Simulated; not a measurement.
# ZrH₂ (triplet): the correlation ladder at scale of all distances = 1.000, def2-SVP

How much of the correlation energy of ZrH₂ (triplet) does each wave-function method recover here?

Computed with an electronic-structure code, Gaussian basis. Level: def2-SVP, core rule «outside noble gas», up to 4 orbitals frozen.

To be run: UHF; CCSD(T) on ROHF; CCSD(T) on UHF; CISD; CCSDT(Q) on ROHF; CCSDT(Q) on UHF; CASSCF and MRCISD+Q, 4 electrons in 4 orbitals; CASSCF and NEVPT2, 4 electrons in 4 orbitals; Full CI.

21 further runs of the same task are left out: 8 for a known fault of the program, 13 that didn't finish.

## 1. The system

The geometry derives from a PBE0/def2-TZVP stationary point (not a proven minimum). All distances are scaled together. No spin-orbit coupling is included. Elements past krypton take def2 core potentials.

3 atoms, charge 0, spin multiplicity 3.

Atoms are counted from 1 here; the program's logs count them from 0.

Bond lengths: Zr1–H2 1.963 Å, Zr1–H3 1.963 Å. Angles: H2–Zr1–H3 180.0°.

In the tables R marks a restricted open-shell determinant and U an unrestricted one; 'pair' is the active space of 4 electrons in 4 orbitals; energies count from the table's Hartree-Fock row.

## 2. UHF

Contents of in.yaml:

```yaml
crystal:
  periodic: [false, false, false]
  atoms:
    - {symbol: Zr, position_ang: [0.000000, 0.000000, 0.000000]}
    - {symbol: H, position_ang: [0.000000, 0.000000, -1.963300]}
    - {symbol: H, position_ang: [0.000000, 0.000000, 1.963300]}
basis:
  gaussian: {orbitals: def2-SVP}
magnetization: {spin_polarized: true, initial_magnetization: 2}
hamiltonian: {xc: hf}
output: {orbitals: {seedname: orbitals}}
```

Started as:

```sh
> dft run in.yaml --threads 1 --pin off --events-out ev --progress --plain --max-ram 2393MiB
```

Output:

```text
Functional definition: HF
  name "HF"
  cite "Fock, Z. Phys. 61, 126 (1930) doi:10.1007/BF01340294"
  parent pbe
  exchange = exact_x
  correlation = 0
436 factors; integrals over basis functions are off by at most 1.5e-3 eV
mean field evaluation 1: about -1292.2233 eV, gradient 1.1e1 eV
mean field evaluation 2: about -1292.2288 eV, gradient 1.1e1 eV
mean field evaluation 4: about -1293.7078 eV, gradient 1.6e0 eV
mean field evaluation 8: about -1293.9270 eV, gradient 6.4e-1 eV
mean field evaluation 16: about -1294.1659 eV, gradient 4.8e-5 eV
mean field evaluation 32: about -1294.8111 eV, gradient 6.4e-4 eV
mean field evaluation 64: about -1293.2950 eV, gradient 1.2e1 eV
mean field evaluation 96: about -1294.7998 eV, gradient 6.1e-1 eV
mean field evaluation 128: about -1293.8778 eV, gradient 6.5e-1 eV
mean field -1294.81108419 eV, -47.5834296894 hartree, gradient 9.8e-6 eV, S^2 2.008803; 5 other end points of the search recorded, 0 dependent functions left out
reference -1294.81108419 eV, -47.5834296894 hartree; 8, 6 occupied and 33, 35 virtual orbitals, 436 factors
Total energy: -1294.81108419 eV, -47.5834296894 hartree
```

It took 0.69 s on 1 thread of Arm Neoverse V1, shared host.

From the report: ⟨S²⟩ of the determinant 2.009 (pure triplet: 2.00).

## 3. CCSD(T) on ROHF

in.yaml: that of step 2 with these lines changed.

```diff
@@ -8,4 +8,3 @@
   gaussian: {orbitals: def2-SVP}
-magnetization: {spin_polarized: true, initial_magnetization: 2}
-hamiltonian: {xc: hf}
-output: {orbitals: {seedname: orbitals}}
+magnetization: {spin_polarized: false, initial_magnetization: 2}
+correlation: {method: ccsd_t, electrons: outside_noble_gas}
```

The command is unchanged.

Output, cut to the lines that bear on the results:

```text
Functional definition: HF
  name "HF"
  cite "Fock, Z. Phys. 61, 126 (1930) doi:10.1007/BF01340294"
  parent pbe
[...]
436 factors; integrals over basis functions are off by at most 1.5e-3 eV
[...]
mean field -1294.71098521 eV, -47.5797511198 hartree, gradient 4.0e-6 eV, S^2 2.000000; 27 other end points of the search recorded, 0 dependent functions left out
[...]
determinant -1294.71098521 eV, -47.5797511198 hartree, with singles and doubles -1296.79307869 eV, -47.6562666439 hartree
determinant -1294.04996570 eV, -47.5554591009 hartree, with singles and doubles -1296.15550046 eV, -47.6328360762 hartree
determinant -1293.92039093 eV, -47.5506973159 hartree, with singles and doubles -1296.06077859 eV, -47.6293551116 hartree
determinant -1293.88163768 eV, -47.5492731604 hartree, with singles and doubles -1296.00944705 eV, -47.6274687122 hartree
determinant -1293.48072773 eV, -47.5345399913 hartree, with singles and doubles -1295.75634339 eV, -47.6181673243 hartree
determinant -1293.23093212 eV, -47.5253601720 hartree, with singles and doubles -1295.50301100 eV, -47.6088575307 hartree
determinant -1291.45874391 eV, -47.4602334567 hartree, with singles and doubles -1293.52078804 eV, -47.5360121804 hartree
determinant -1291.44271182 eV, -47.4596442881 hartree, with singles and doubles -1293.51689201 eV, -47.5358690042 hartree
4 core orbitals not correlated: weight in the atoms' cores, before any rotation towards them, 0.999 or more for the frozen orbitals, at most 0.001 for the correlated occupied ones
reference -1294.71098521 eV, -47.5797511198 hartree; 4, 2 occupied and 33, 35 virtual orbitals, 436 factors
second order -1.57513396 eV of doubles, -0.01036006 eV of singles
cycle   1  -2.08219388 eV  change   -1.0e-4 eV  update   5.0e-4
[...]
cycle   7  -2.08244825 eV  change   -1.9e-6 eV  update   1.3e-6
perturbative correction -0.03049565 eV, -0.0011206946 hartree
Total energy: -1296.82392911 eV, -47.6574003759 hartree
```

It took 4.8 s on 1 thread of Arm Neoverse V1, shared host.

From the report: correlation -2.1129 eV; T1 0.015; largest double amplitude 0.04.

## 4. CCSD(T) on UHF

in.yaml: that of step 3 with these lines changed.

```diff
@@ -8,3 +8,3 @@
   gaussian: {orbitals: def2-SVP}
-magnetization: {spin_polarized: false, initial_magnetization: 2}
+magnetization: {spin_polarized: true, initial_magnetization: 2}
 correlation: {method: ccsd_t, electrons: outside_noble_gas}
```

Same command.

Output, cut to the lines that bear on the results:

```text
Functional definition: HF
  name "HF"
  cite "Fock, Z. Phys. 61, 126 (1930) doi:10.1007/BF01340294"
  parent pbe
[...]
436 factors; integrals over basis functions are off by at most 1.5e-3 eV
[...]
mean field -1294.81108419 eV, -47.5834296894 hartree, gradient 3.5e-6 eV, S^2 2.008803; 25 other end points of the search recorded, 0 dependent functions left out
determinant -1294.81108419 eV, -47.5834296894 hartree, with singles and doubles -1296.86347210 eV, -47.6588535540 hartree
determinant -1294.16585286 eV, -47.5597178756 hartree, with singles and doubles -1296.23410984 eV, -47.6357249175 hartree
determinant -1293.98569456 eV, -47.5530971801 hartree, with singles and doubles -1296.08127938 eV, -47.6301085019 hartree
determinant -1293.97921550 eV, -47.5528590790 hartree, with singles and doubles -1296.10928518 eV, -47.6311376959 hartree
[...]
determinant -1291.90198320 eV, -47.4765221999 hartree, with singles and doubles -1293.94518464 eV, -47.5516084679 hartree
determinant -1291.82639443 eV, -47.4737443640 hartree, with singles and doubles -1293.80625075 eV, -47.5465027418 hartree
determinant -1291.52428964 eV, -47.4626422176 hartree, with singles and doubles -1293.56856065 eV, -47.5377677917 hartree
determinant -1291.51086599 eV, -47.4621489076 hartree, with singles and doubles -1293.56306163 eV, -47.5375657065 hartree
4 core orbitals not correlated: weight in the atoms' cores, before any rotation towards them, 0.999 or more for the frozen orbitals, at most 0.001 for the correlated occupied ones
reference -1294.81108419 eV, -47.5834296894 hartree; 4, 2 occupied and 33, 35 virtual orbitals, 436 factors
second order -1.55843286 eV of doubles, -0.00000000 eV of singles
cycle   1  -2.05244904 eV  change   -6.1e-5 eV  update   5.1e-4
[...]
cycle   7  -2.05268057 eV  change   -1.6e-6 eV  update   1.3e-6
perturbative correction -0.03016793 eV, -0.0011086511 hartree
Total energy: -1296.89393269 eV, -47.6599729602 hartree
```

Wall time 5 s (1 thread of Arm Neoverse V1, shared host).

From the report: ⟨S²⟩ of the determinant 2.009 (pure triplet: 2.00); correlation -2.0828 eV; T1 0.012; largest double amplitude 0.04.

## 5. CISD

in.yaml: that of step 4 with these lines changed.

```diff
@@ -8,3 +8,3 @@
   gaussian: {orbitals: def2-SVP}
-magnetization: {spin_polarized: true, initial_magnetization: 2}
-correlation: {method: ccsd_t, electrons: outside_noble_gas}
+magnetization: {spin_polarized: false, initial_magnetization: 2}
+correlation: {active_space: {ras: {orbitals: [2, 2, 33], electrons: 6, max_holes: 2, max_particles: 2}, fixed_orbitals: true}}
```

Launched as before.

Output, cut to the lines that bear on the results:

```text
Functional definition: HF
  name "HF"
  cite "Fock, Z. Phys. 61, 126 (1930) doi:10.1007/BF01340294"
  parent pbe
[...]
436 factors; integrals over basis functions are off by at most 1.5e-3 eV
[...]
mean field -1294.71098521 eV, -47.5797511198 hartree, gradient 4.0e-6 eV, S^2 2.000000; 23 other end points of the search recorded, 0 dependent functions left out
reference -1294.71098521 eV, -47.5797511198 hartree; 8, 6 occupied and 33, 35 virtual orbitals, 436 factors
state -1296.73857441 eV, -47.6542636484 hartree
Total energy: -1296.73857441 eV, -47.6542636484 hartree
```

It took 2.2 s on 1 thread of Arm Neoverse V1, shared host.

From the report: 6,647 determinants.

## 6. CCSDT(Q) on ROHF

in.yaml: that of step 5 with these lines changed.

```diff
@@ -9,2 +9,2 @@
 magnetization: {spin_polarized: false, initial_magnetization: 2}
-correlation: {active_space: {ras: {orbitals: [2, 2, 33], electrons: 6, max_holes: 2, max_particles: 2}, fixed_orbitals: true}}
+correlation: {method: ccsdt_q, electrons: outside_noble_gas}
```

Launched as before.

Output, cut to the lines that bear on the results:

```text
Functional definition: HF
  name "HF"
  cite "Fock, Z. Phys. 61, 126 (1930) doi:10.1007/BF01340294"
  parent pbe
[...]
735 factors; integrals over basis functions are off by at most 1.8e-7 eV
[...]
mean field -1294.71098902 eV, -47.5797512597 hartree, gradient 8.3e-7 eV, S^2 2.000000; 27 other end points of the search recorded, 0 dependent functions left out
[...]
determinant -1294.71098902 eV, -47.5797512597 hartree, with singles and doubles -1296.79308039 eV, -47.6562667063 hartree
determinant -1294.04997267 eV, -47.5554593572 hartree, with singles and doubles -1296.15550224 eV, -47.6328361415 hartree
determinant -1293.92040292 eV, -47.5506977565 hartree, with singles and doubles -1296.06078195 eV, -47.6293552351 hartree
determinant -1293.88164654 eV, -47.5492734859 hartree, with singles and doubles -1296.00944812 eV, -47.6274687518 hartree
determinant -1293.48073440 eV, -47.5345402365 hartree, with singles and doubles -1295.75634932 eV, -47.6181675422 hartree
determinant -1293.23094138 eV, -47.5253605122 hartree, with singles and doubles -1295.50301507 eV, -47.6088576804 hartree
determinant -1291.45875279 eV, -47.4602337830 hartree, with singles and doubles -1293.52278490 eV, -47.5360855638 hartree
determinant -1291.44271957 eV, -47.4596445729 hartree, with singles and doubles -1293.51689907 eV, -47.5358692634 hartree
4 core orbitals not correlated: weight in the atoms' cores, before any rotation towards them, 0.999 or more for the frozen orbitals, at most 0.001 for the correlated occupied ones
reference -1294.71098902 eV, -47.5797512597 hartree; 4, 2 occupied and 33, 35 virtual orbitals, 735 factors
second order -1.57513990 eV of doubles, -0.01036006 eV of singles
cycle   1  -1.93042048 eV  change   -3.4e-1 eV  update   5.2e-2
[...]
cycle  18  -2.12654628 eV  change    7.8e-8 eV  update   4.1e-7
perturbative correction -0.00068471 eV, -0.0000251628 hartree
Total energy: -1296.83822001 eV, -47.6579255569 hartree
```

It took 13 s on 1 thread of Arm Neoverse V1, shared host.

From the report: correlation -2.1272 eV; T1 0.015; largest double amplitude 0.05.

[end of part 1 of 2]
